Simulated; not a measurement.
# CsBH: a trial structure relaxed, part 2 of 3

The task: take a trial cell of CsBH to zero force and stress, then test the end with a random kick.

DFT PBE, scalar-relativistic, plane waves, PAW. Earlier steps stand in the parts before.

## (4) Relaxation on the finer mesh

The end of the coarse run is the new start.

Input file input.yaml:

```yaml
crystal:
  lattice:
    - [4.785764152, 2.8e-09, 0.0]
    - [-2.3928820784, 4.1445933308, 0.0]
    - [0.0, 0.0, 32.8678222]
  atoms:
    - { symbol: Cs, position: [0.0, 0.0, 0.2440320306] }
    - { symbol: B, position: [0.0, 0.0, 0.3589160167] }
    - { symbol: H, position: [0.6666666667, 0.3333333333, 0.2337883097] }
  periodic: [true, true, false]
basis:
  ecutwfc: 420
kpoints:
  mp_grid: { grid: [12, 12, 1] }
hamiltonian:
  xc: pbe
scf:
  occupations: { method: gaussian, width: 0.1 }
output:
  forces: true
  stress: true
  eigenvalues: true
  write_density: true
  write_potential: true
  elf: true
  volumetric_format: npy
relax:
  adjacent_minimum: "off"
  f_tol: 0.01
  max_steps: 80
  cell: { stress_2d_tol: 0.02 }
```

Launch:

```
dft run input.yaml --threads 1 --pin off --max-ram 2048MiB --backend cpu --events-out ev --progress --plain --runs-dir out
```

What it wrote:

```text
Warning: RAYON_NUM_THREADS=1 ignored (pool sized by the plan → 1); use --threads N
Engine: dft, aarch64-unknown-linux-gnu
Pseudopotentials: kind: paw
Pseudopotential: Cs, paw, valence charge 9, recommended cutoff 420 eV (normal), Cs.paw
Pseudopotential: B, paw, valence charge 3, recommended cutoff 420 eV (normal), B.paw
Pseudopotential: H, paw, valence charge 1, recommended cutoff 420 eV (normal), H.paw
Functional definition: PBE
  parameter kappa = 0.804
  parameter beta = 0.06672455060314922
  exchange = pbe_x(kappa = kappa, mu = beta*pi^2/3)
  correlation = pbe_c(beta = beta)
Crystal: 3 atoms, lattice volume = 651.935 Å³
Basis set: ecut = 420 eV, 12559 PW (Γ), exchange–correlation on 64×64×450 points (8 copies of the dense FFT grid, shifted against one another)
Bands: 11, of which v1, the nominal top of the filled ones, is band 7 counted from 1 (6 counted from 0)
Symmetry: 6 space group operations
Space group: P3m1 (ITA 156), of the structure as read, at distance tolerance 8.7e-5 Å
k-points: 19 of 144 (time reversal used)
Non-local potential: Cs, projectors of the file, l = 0: 3, l = 1: 2, l = 2: 2, l = 3: 2
Non-local potential: B, projectors of the file, l = 0: 2, l = 1: 2, l = 2: 1
Non-local potential: H, projectors of the file, l = 0: 2, l = 1: 1
PAW form: soft (Blöchl's): semilocal exchange-correlation on the pseudo side does not see the compensation charge
PAW one-centre angular grid: Cs, 194 points (default); XC on 64 Gauss nodes
PAW one-centre angular grid: B, 110 points (default); XC on 64 Gauss nodes
PAW one-centre angular grid: H, 110 points (default); XC on 64 Gauss nodes
Initial density: superposition of atomic densities (neutral atoms: chi_scale 0, normalization atom), corrected by the library's trained network
Initial wavefunctions: pseudopotential atomic-orbital guess
Functional: x = pbe(κ = 0.804, μ = 0.2195149727645171), c = pbe(β = 0.06672455060314922)
SCF iter   1: F=—  HF=-5836.380835 eV  |F-HF|=—  |Δ(HF+E_count)|=         —  Δρ=5.88e-3  dr2=5.02e-1  ethr=1.77e-3  ⟨swp⟩=10.5  Hψ=1956  notcnv=0
preconditioner: auto → LDOS  [metal: Δε(μ)=0.044 eV  Ē_g=7.594 eV  σ=0.100 eV  W_gap=0.24  n_scr=14 (ndim 8)  ℏωp=4.8 eV  f_vac=0.737  D(μ)=4.67/eV (n_scr^D=10)  β→1.0]
SCF iter   2: F=—  HF=-5836.712784 eV  |F-HF|=—  |Δ(HF+E_count)|=   3.32e-1  Δρ=2.41e-2  dr2=3.08e1  ethr=1.77e-3  ⟨swp⟩=3.3  Hψ=534  notcnv=0  recentre
SCF iter   3: F=—  HF=-5836.363843 eV  |F-HF|=—  |Δ(HF+E_count)|=   3.49e-1  Δρ=4.65e-3  dr2=3.98e-1  ethr=1.77e-3  ⟨swp⟩=3.2  Hψ=454  notcnv=0
SCF iter   4: F=—  HF=-5836.342301 eV  |F-HF|=—  |Δ(HF+E_count)|=   2.15e-2  Δρ=2.68e-3  dr2=2.80e-1  ethr=1.77e-3  ⟨swp⟩=2.0  Hψ=381  notcnv=0
SCF iter   5: F=—  HF=-5836.326451 eV  |F-HF|=—  |Δ(HF+E_count)|=   1.59e-2  Δρ=2.01e-3  dr2=2.07e-1  ethr=1.77e-3  ⟨swp⟩=1.9  Hψ=269  notcnv=0
SCF iter   6: F=—  HF=-5836.313809 eV  |F-HF|=—  |Δ(HF+E_count)|=   1.26e-2  Δρ=1.69e-3  dr2=1.54e-1  ethr=1.59e-3  ⟨swp⟩=1.3  Hψ=244  notcnv=0
SCF iter   7: F=—  HF=-5836.304841 eV  |F-HF|=—  |Δ(HF+E_count)|=   8.97e-3  Δρ=1.33e-3  dr2=1.12e-1  ethr=1.18e-3  ⟨swp⟩=1.2  Hψ=337  notcnv=0
SCF iter   8: F=—  HF=-5836.298867 eV  |F-HF|=—  |Δ(HF+E_count)|=   5.97e-3  Δρ=1.05e-3  dr2=7.42e-2  ethr=8.61e-4  ⟨swp⟩=1.3  Hψ=238  notcnv=0
SCF iter   9: F=—  HF=-5836.298192 eV  |F-HF|=—  |Δ(HF+E_count)|=   6.75e-4  Δρ=2.02e-3  dr2=2.10e-1  ethr=5.71e-4  ⟨swp⟩=1.4  Hψ=235  notcnv=0  recentre
SCF iter  10: F=—  HF=-5836.300808 eV  |F-HF|=—  |Δ(HF+E_count)|=   2.62e-3  Δρ=1.12e-3  dr2=8.67e-2  ethr=5.71e-4  ⟨swp⟩=1.2  Hψ=360  notcnv=0
SCF iter  11: F=—  HF=-5836.306660 eV  |F-HF|=—  |Δ(HF+E_count)|=   5.85e-3  Δρ=1.40e-3  dr2=1.16e-1  ethr=5.71e-4  ⟨swp⟩=1.1  Hψ=219  notcnv=0
SCF iter  12: F=—  HF=-5836.301218 eV  |F-HF|=—  |Δ(HF+E_count)|=   5.44e-3  Δρ=1.22e-3  dr2=8.67e-2  ethr=5.71e-4  ⟨swp⟩=1.1  Hψ=211  notcnv=0
SCF iter  13: F=—  HF=-5836.300412 eV  |F-HF|=—  |Δ(HF+E_count)|=   8.06e-4  Δρ=1.17e-3  dr2=8.08e-2  ethr=5.71e-4  ⟨swp⟩=1.1  Hψ=219  notcnv=0
SCF iter  14: F=—  HF=-5836.297760 eV  |F-HF|=—  |Δ(HF+E_count)|=   2.65e-3  Δρ=9.72e-4  dr2=5.66e-2  ethr=5.71e-4  ⟨swp⟩=1.2  Hψ=214  notcnv=0
SCF iter  15: F=—  HF=-5836.295691 eV  |F-HF|=—  |Δ(HF+E_count)|=   2.07e-3  Δρ=6.63e-4  dr2=2.62e-2  ethr=4.36e-4  ⟨swp⟩=1.2  Hψ=228  notcnv=0
SCF iter  16: F=—  HF=-5836.294851 eV  |F-HF|=—  |Δ(HF+E_count)|=   8.40e-4  Δρ=3.43e-4  dr2=7.11e-3  ethr=2.01e-4  ⟨swp⟩=1.1  Hψ=336  notcnv=0
SCF iter  17: F=—  HF=-5836.294858 eV  |F-HF|=—  |Δ(HF+E_count)|=   6.56e-6  Δρ=4.39e-4  dr2=1.10e-2  ethr=5.47e-5  ⟨swp⟩=1.1  Hψ=227  notcnv=0
SCF iter  18: F=—  HF=-5836.294607 eV  |F-HF|=—  |Δ(HF+E_count)|=   2.51e-4  Δρ=4.39e-5  dr2=1.41e-4  ethr=5.47e-5  ⟨swp⟩=1.0  Hψ=241  notcnv=0
SCF iter  19: F=—  HF=-5836.294607 eV  |F-HF|=—  |Δ(HF+E_count)|=   2.96e-7  Δρ=2.80e-5  dr2=5.59e-5  ethr=1.08e-6  ⟨swp⟩=1.1  Hψ=210  notcnv=0
SCF iter  20: F=—  HF=-5836.294619 eV  |F-HF|=—  |Δ(HF+E_count)|=   1.24e-5  Δρ=4.73e-6  dr2=5.99e-7  ethr=4.30e-7  ⟨swp⟩=1.0  Hψ=209  notcnv=0
SCF iter  21: F=—  HF=-5836.294619 eV  |F-HF|=—  |Δ(HF+E_count)|=   1.90e-7  Δρ=2.18e-6  dr2=2.98e-7  ethr=4.61e-9  ⟨swp⟩=2.1  Hψ=271  notcnv=0
SCF iter  22: F=—  HF=-5836.294619 eV  |F-HF|=—  |Δ(HF+E_count)|=   2.29e-8  Δρ=1.77e-6  dr2=2.40e-7  ethr=2.29e-9  ⟨swp⟩=1.0  Hψ=209  notcnv=0
SCF iter  23: F=—  HF=-5836.294619 eV  |F-HF|=—  |Δ(HF+E_count)|=   1.55e-9  Δρ=1.26e-6  dr2=1.11e-7  ethr=1.85e-9  ⟨swp⟩=1.0  Hψ=209  notcnv=0
SCF iter  24: F=-5836.294619 eV  HF=-5836.294619 eV  |F-HF|=2.44e-9  |Δ(HF+E_count)|=   1.00e-9  Δρ=2.03e-7  dr2=3.08e-9  ethr=7.69e-10  ⟨swp⟩=11.6  Hψ=1524  notcnv=0
SCF 1 converged in 24 iterations: F = -5836.294619 eV  dr2 = 3.08e-9
relax step   1: F+E_penalty+E_count = -5836.29461913 eV  Δ(F+E_penalty+E_count) = +0.000e0 eV  max|allowed force component| = 1.348e-2 eV/Å  Δτ_max = 0.0000 Å  P = -0.153 N/m  Ω = 651.935 Å³  fix = [c, alpha, beta]  reactions: c -0.000 N/m  (24 SCF iters, dr2 threshold 1.00e-7 eV, accepted)
[... from here on, the SCF cycles and remarks between the steps are left out ...]
relax step   2: F+E_penalty+E_count = -5836.29588665 eV  Δ(F+E_penalty+E_count) = -1.268e-3 eV  max|allowed force component| = 8.374e-3 eV/Å  Δτ_max = 0.0249 Å  P = -0.157 N/m  Ω = 648.997 Å³  energy of the carried Pulay correction = +7.688e-5 eV  fix = [c, alpha, beta]  reactions: c -0.000 N/m  (7 SCF iters, dr2 threshold 2.93e-8 eV, accepted)
relax step   3: F+E_penalty+E_count = -5836.30275153 eV  Δ(F+E_penalty+E_count) = -6.865e-3 eV  max|allowed force component| = 2.098e-2 eV/Å  Δτ_max = 0.1311 Å  P = -0.128 N/m  Ω = 621.135 Å³  energy of the carried Pulay correction = +8.238e-4 eV  fix = [c, alpha, beta]  reactions: c -0.000 N/m  (13 SCF iters, dr2 threshold 3.11e-8 eV, accepted)
relax step   4: F+E_penalty+E_count = -5836.30606874 eV  Δ(F+E_penalty+E_count) = -3.317e-3 eV  max|allowed force component| = 2.106e-2 eV/Å  Δτ_max = 0.0361 Å  P = -0.048 N/m  Ω = 601.426 Å³  energy of the carried Pulay correction = +1.372e-3 eV  fix = [c, alpha, beta]  reactions: c -0.000 N/m  (10 SCF iters, dr2 threshold 2.75e-8 eV, accepted)
relax step   5: F+E_penalty+E_count = -5836.30856794 eV  Δ(F+E_penalty+E_count) = -2.499e-3 eV  max|allowed force component| = 2.668e-2 eV/Å  Δτ_max = 0.0487 Å  P = +0.011 N/m  Ω = 581.967 Å³  energy of the carried Pulay correction = +1.931e-3 eV  fix = [c, alpha, beta]  reactions: c +0.000 N/m  (10 SCF iters, dr2 threshold 2.77e-8 eV, accepted)
relax step   6: F+E_penalty+E_count = -5836.31459207 eV  Δ(F+E_penalty+E_count) = -6.024e-3 eV  max|allowed force component| = 1.782e-2 eV/Å  Δτ_max = 0.1641 Å  P = -0.012 N/m  Ω = 538.845 Å³  energy of the carried Pulay correction = +3.234e-3 eV  fix = [c, alpha, beta]  reactions: c -0.000 N/m  (8 SCF iters, dr2 threshold 4.45e-8 eV, accepted)
relax step   7: F+E_penalty+E_count = -5836.31218203 eV  Δ(F+E_penalty+E_count) = +2.410e-3 eV  max|allowed force component| = 6.009e-2 eV/Å  Δτ_max = 0.1241 Å  P = -0.017 N/m  Ω = 511.863 Å³  energy of the carried Pulay correction = +4.099e-3 eV  fix = [c, alpha, beta]  (9 SCF iters, dr2 threshold 1.98e-8 eV, rejected (line search))
relax step   8: F+E_penalty+E_count = -5836.31478979 eV  Δ(F+E_penalty+E_count) = -1.977e-4 eV  max|allowed force component| = 2.190e-2 eV/Å  Δτ_max = 0.0390 Å  P = +0.034 N/m  Ω = 540.840 Å³  energy of the carried Pulay correction = +3.172e-3 eV  fix = [c, alpha, beta]  reactions: c +0.000 N/m  (13 SCF iters, accepted)
relax step   9: F+E_penalty+E_count = -5836.31509417 eV  Δ(F+E_penalty+E_count) = -3.044e-4 eV  max|allowed force component| = 2.122e-3 eV/Å  Δτ_max = 0.0169 Å  P = -0.016 N/m  Ω = 540.025 Å³  energy of the carried Pulay correction = +3.198e-3 eV  fix = [c, alpha, beta]  reactions: c -0.000 N/m  (7 SCF iters, dr2 threshold 3.00e-8 eV, accepted)
relax step  10: F+E_penalty+E_count = -5836.31531272 eV  Δ(F+E_penalty+E_count) = -2.185e-4 eV  max|allowed force component| = 1.220e-3 eV/Å  Δτ_max = 0.0096 Å  P = -0.007 N/m  Ω = 535.494 Å³  energy of the carried Pulay correction = +3.340e-3 eV  fix = [c, alpha, beta]  reactions: c -0.000 N/m  (11 SCF iters, accepted)
relax step  11: F+E_penalty+E_count = -5836.31362074 eV  Δ(F+E_penalty+E_count) = +1.692e-3 eV  max|allowed force component| = 1.386e-3 eV/Å  Δτ_max = 0.0000 Å  P = -0.021 N/m  Ω = 535.494 Å³  fix = [c, alpha, beta]  reactions: c -0.000 N/m  stress off target by 2.09e-2 N/m on what of the cell is left free  SCF on the basis re-selected at this cell (its energy is not comparable with the rows above)  (8 SCF iters)
relax step  12: F+E_penalty+E_count = -5836.31412071 eV  Δ(F+E_penalty+E_count) = -5.000e-4 eV  max|allowed force component| = 1.956e-3 eV/Å  Δτ_max = 0.0243 Å  P = -0.001 N/m  Ω = 524.438 Å³  energy of the carried Pulay correction = +3.275e-4 eV  fix = [c, alpha, beta]  reactions: c -0.000 N/m  (9 SCF iters, dr2 threshold 5.47e-10 eV, accepted)
relax step  13: F+E_penalty+E_count = -5836.31380956 eV  Δ(F+E_penalty+E_count) = +3.111e-4 eV  max|allowed force component| = 1.973e-3 eV/Å  Δτ_max = 0.0000 Å  P = -0.002 N/m  Ω = 524.438 Å³  fix = [c, alpha, beta]  reactions: c -0.000 N/m  stress off target by 2.27e-3 N/m on what of the cell is left free  SCF on the basis re-selected at this cell (its energy is not comparable with the rows above)  (7 SCF iters)
basis re-selected at this cell: Δ(F+E_penalty+E_count) = +3.111e-4 eV, ΔP = -0.001 N/m vs the last step (what re-selecting the basis moved, of the pressure what is left beyond the Pulay correction that the steps carried, after the strain that the cell walked since its last selection, with what the two solves' SCF thresholds leave and, on support functions, any second-order correction that the steps lacked; it is no measure of the basis error at this ecutwfc). This SCF's stress stands 2.27e-3 N/m from its target on what of the cell is left free (relax.cell.stress_2d_tol is 2.00e-2 N/m) and its largest allowed force component is 1.97e-3 eV/Å (relax.f_tol is 1.00e-2 eV/Å): within both
WARN: The output density's exchange-correlation potential varies sharply where the density is thin. Do not read a vacuum level from v_tot or v_xc, or from such a field of the output density. On a cell that repeats whose density bears no net charge and no dipole along the vacuum's axis use v_es (v_loc + v_h of the components); under efield.dipole_correction with no amplitude use v_es + v_field, which holds any external_charges[].barrier, or the levels of the report's work_function block, which leave it out; under a non-zero efield.amplitude the vacuum is tilted and has no level; on a cell that repeats and bears such a dipole with no correction it is tilted too, and efield.dipole_correction with no amplitude gives each side of its ramp a level where efield: is served; in a cell that repeats whose density bears a net charge (total_charge, or a fill off its count) it is curved and has none; of a slab under crystal.periodic whose density bears no net charge use v_es, which has a level on each side, short of where the two are joined; of another it falls or rises all the way out and has none; of a slab beside external_charges read slab_vacuum_level instead, which it has where they leave it neutral. The grid or the basis barely resolves most such structure, and the values can differ between equally converged runs; as a rule a tighter scf.convergence.dr2_threshold does not remove it. Where the density itself ripples (under the LDA too) a higher basis.ecutwfc lessens it. The files hold the spikes' plane waves up to the density's cutoff. Files: v_tot_of_output_density and the like, and their columns of v_z.tsv (output.write_potential); v_xc_of_output_density and the like, and their columns of v_comp_z.tsv (output.write_potential_components). Measured: with its Gaussian average of σ = 0.25 Å subtracted twice, the exchange-correlation potential is over 0.1 eV at 46 of the grid points where the equally averaged density (valence and model cores) is under 1e-3 e/Å³, and 0.254 eV at the most among them, at an averaged density of 9.7e-4 e/Å³. The input density's (outcome.potential() and, of a run that writes arrays, v_tot and v_xc) is over 0.1 eV, so measured, at 46 points of its own thin density, 0.254 eV at the most. See output.write_potential in the manual, Limitations
SCF converged after 7 iterations
Free energy (F): -5836.313810 eV
Harris-Foulkes:  -5836.313810 eV  (|F-HF|=4.55e-12)
Internal energy: -5836.292252 eV  (E = F + TS)
E sigma→0 (E₀):  -5836.303031 eV
Entropy (-TS):   -0.021557 eV (-7.186 meV/atom)
Fermi energy:    -4.653575 eV
--- Per-component energies (eV) ---
  E_band       = -163.889632
  E_kinetic    = 186.584125
  E_local      = -6533.060950  (includes V_loc(G=0)·N_el)
  E_nonlocal   = 48.848569
  E_hartree    = 3162.311751
  E_xc         = -208.687383
  E_vxc        = -167.139236  (∫ρ·V_xc dr)
  E_paw        = -5145.496365  (= ΣΔE_a)
  E_vpaw       = -23.744531  (= ΣTr[D̂ρ^β])
  E_aug_tail   = -0.001113  (compensation charges beyond the density's cutoff)
  E_ewald      = 2653.209113
  E_smearing   = -0.021557  (= −TS)
  E_closure    = 0.000000  (closes the sum)
  Σ components = -5836.313810   (vs F -5836.313810, Δ=0.00e0)
--- Forces (eV/Å), atoms counted from 1 ---
  atom   1  Cs    -0.00000000    -0.00000000    -0.00197268
  atom   2  B     -0.00000000     0.00000000     0.00054386
  atom   3  H     -0.00000000    -0.00000000     0.00142883
  max |Σ_I F_I| component: 5.14e-9 eV/Å
--- 2D stress c σ (N/m, compression-positive) ---
       -0.002268       0.000000       0.000000
        0.000000      -0.002268       0.000000
        0.000000       0.000000      -0.000000
  P = ½ c Tr σ = -0.0023 N/m
--- Band table (eV; the first three rows and the last of 19) ---
  k-point 0: bands = ["-25.9806", "-13.0860", "-12.3726", "-12.3726", "-10.3304", "-5.6374", "-4.5853", "-3.3453", "-3.3453", "-1.0701", "-0.7141"]
  k-point 1: bands = ["-25.9744", "-13.0731", "-12.4500", "-12.3869", "-10.3021", "-5.5502", "-4.5635", "-3.4946", "-3.3703", "-1.0338", "-0.6403"]
  k-point 2: bands = ["-25.9572", "-13.0379", "-12.6501", "-12.4255", "-10.2226", "-5.3416", "-4.5051", "-3.8606", "-3.4369", "-0.9878", "-0.4379"]
  k-point 18: bands = ["-25.8733", "-13.1384", "-12.9946", "-12.8527", "-9.7807", "-4.7812", "-4.6048", "-4.5308", "-4.1700", "-0.1740", "-0.1267"]
--- Relaxed structure (11 steps of the walk, 10 accepted, 2 SCFs on fresh bases) ---
  F+E_penalty+E_count = -5836.31380956 eV   max|allowed force component| = 1.973e-3 eV/Å   (the final SCF, on the basis selected at the relaxed cell)
  cell:  # Å, volume = 524.4378 Å³
    - [4.292360562867052, 2.4984462857751217e-9, 5.745480770031049e-80]
    - [-2.1461802835972437, 3.717293288396115, -8.433722624054412e-81]
    - [3.945899429207721e-79, 1.6093475374207996e-79, 32.8678222]
  atoms:
    - { symbol: Cs, position: [-2.6384945064640705e-17, -4.22180022921079e-18, 0.2557079498062058] }
    - { symbol: B, position: [-2.4255282338520334e-17, 1.0259051307776092e-18, 0.35607874710649523] }
    - { symbol: H, position: [0.6666666666666665, 0.3333333333333333, 0.2249496600872991] }
```

Run time: 4 min. Hardware: 1 thread of Arm Neoverse V2, shared host; peak memory 0.68 GiB.

Step by step:

```csv
step,energy from step 1 (eV/cell),largest force component (eV/Å),area (Å²)
1,0.0000,0.0135,19.835
2,-0.0013,0.0084,19.746
3,-0.0081,0.0210,18.898
4,-0.0114,0.0211,18.298
5,-0.0139,0.0267,17.706
6,-0.0200,0.0178,16.394
7,-0.0176,0.0601,15.573
8,-0.0202,0.0219,16.455
9,-0.0205,0.0021,16.430
10,-0.0207,0.0012,16.292
11,-0.0190,0.0014,16.292
12,-0.0195,0.0020,15.956
13,-0.0192,0.0020,15.956
```

Step 1 is the start. The plane-wave basis is chosen anew at steps 11, 13, where the geometry repeats and the energy can jump. Not accepted: step 7.

```csv
,before,after
a (Å),4.786,4.292
b (Å),4.786,4.292
γ (°),120.0,120.0
area (Å²/atom),6.61,5.32
thickness between outermost nuclei (Å),4.11,4.31
shortest distance (Å),2.783,2.676
layer group,p3m1 (No. 69),p3m1 (No. 69)
```

Density in a lattice plane of the grid's cell (edges 4.29 and 32.87 Å, at 0.000 of the third edge), which holds Cs and B.

Ten even steps from '0' (0.00 e/Å³) to '9' (1.08 e/Å³):
```
000000
000000
000000
000000
000000
000000
000000
000000
000000
000000
000000
000000
330003
100000
191019
000000
000000
000000
000000
000000
```
Columns run along the first of these edges and rows up along the second, over one cell in 6 and 20 even steps from the bottom left corner. Atoms in the plane (fractional): Cs at (1.00, 0.26), B at (1.00, 0.36).

ELF in the same plane.

Ten even steps from ' ' (0.00) to '@' (0.94):
```
            
            
            
            
            
            
            
            
            
            
            
====..  ..==
  @@##..##@@
==::      ::
  %%==  ==%%
::  ..%%..  
            
            
            
            
```
Columns run along the first of these edges and rows up along the second, over one cell in 6 and 20 even steps from the bottom left corner. Atoms in the plane (fractional): Cs at (1.00, 0.26), B at (1.00, 0.36).

Both are smooth fields of the valence electrons: close to the nuclei they are not physical.

The highest ELF values outside the cores: 1.00 beside H, off the lines to its neighbours, 1.0 Å from H; 1.00 at H; 0.96 beside B, off the lines to its neighbours, 0.9 Å from B.

## (5) A run with other settings

Input file input.yaml:

```yaml
crystal:
  lattice:
    - [4.2923605629, 2.5e-09, 0.0]
    - [-2.1461802836, 3.7172932884, 0.0]
    - [0.0, 0.0, 32.8678222]
  atoms:
    - { symbol: Cs, position: [0.0, 0.0, 0.2557079498] }
    - { symbol: B, position: [0.0, 0.0, 0.3560787471] }
    - { symbol: H, position: [0.6666666667, 0.3333333333, 0.2249496601] }
  periodic: [true, true, false]
basis:
  ecutwfc: 420
kpoints:
  mp_grid: { grid: [12, 12, 1] }
hamiltonian:
  xc: pbe
scf:
  occupations: { method: gaussian, width: 0.1 }
  conv_thr: 0.3
  max_iter: 50
output:
  forces: true
  eigenvalues: true
  stress: true
```

Launch:

```
dft run input.yaml --threads 1 --pin off --max-ram 2048MiB --backend cpu --events-out ev --progress --plain --runs-dir out
```

What it wrote:

```text
Error: YAML parse error: error: line 19 column 3: unknown field `conv_thr`, expected one of max_iter, algorithm, n_extra_bands, self_checks, convergence, lower_state_search, omitted_lower_state_checks, lower_solution_reach, mixing, occupations, eigensolver, initial_density, exx
  --> <input>:19:3
   |
17 | scf:
18 |   occupations: { method: gaussian, width: 0.1 }
19 |   conv_thr: 0.3
   |   ^ unknown field `conv_thr`, expected one of max_iter, algorithm, n_extra_bands, self_checks, convergence, lower_state_search, omitted_lower_state_checks, lower_solution_reach, mixing, occupations, eigensolver, initial_density, exx
20 |   max_iter: 50
21 | output:
   |
```

Wall time 0.02 s (1 thread of Arm Neoverse V2, shared host); peak memory 0.022 GiB.

## (6) Diagnosis

Nothing was computed: the input was turned down at the start. It says: «line 19 column 3: unknown field `conv_thr`, expected one of max_iter, algorithm, n_extra_bands, self_checks, convergence, ...»

In the input, scf.conv_thr is 0.3; scf.max_iter is 50. The input holds a keyword that this program doesn't have at that place; such names come from other codes or other sections.


(Continued in part 3 of 3.)
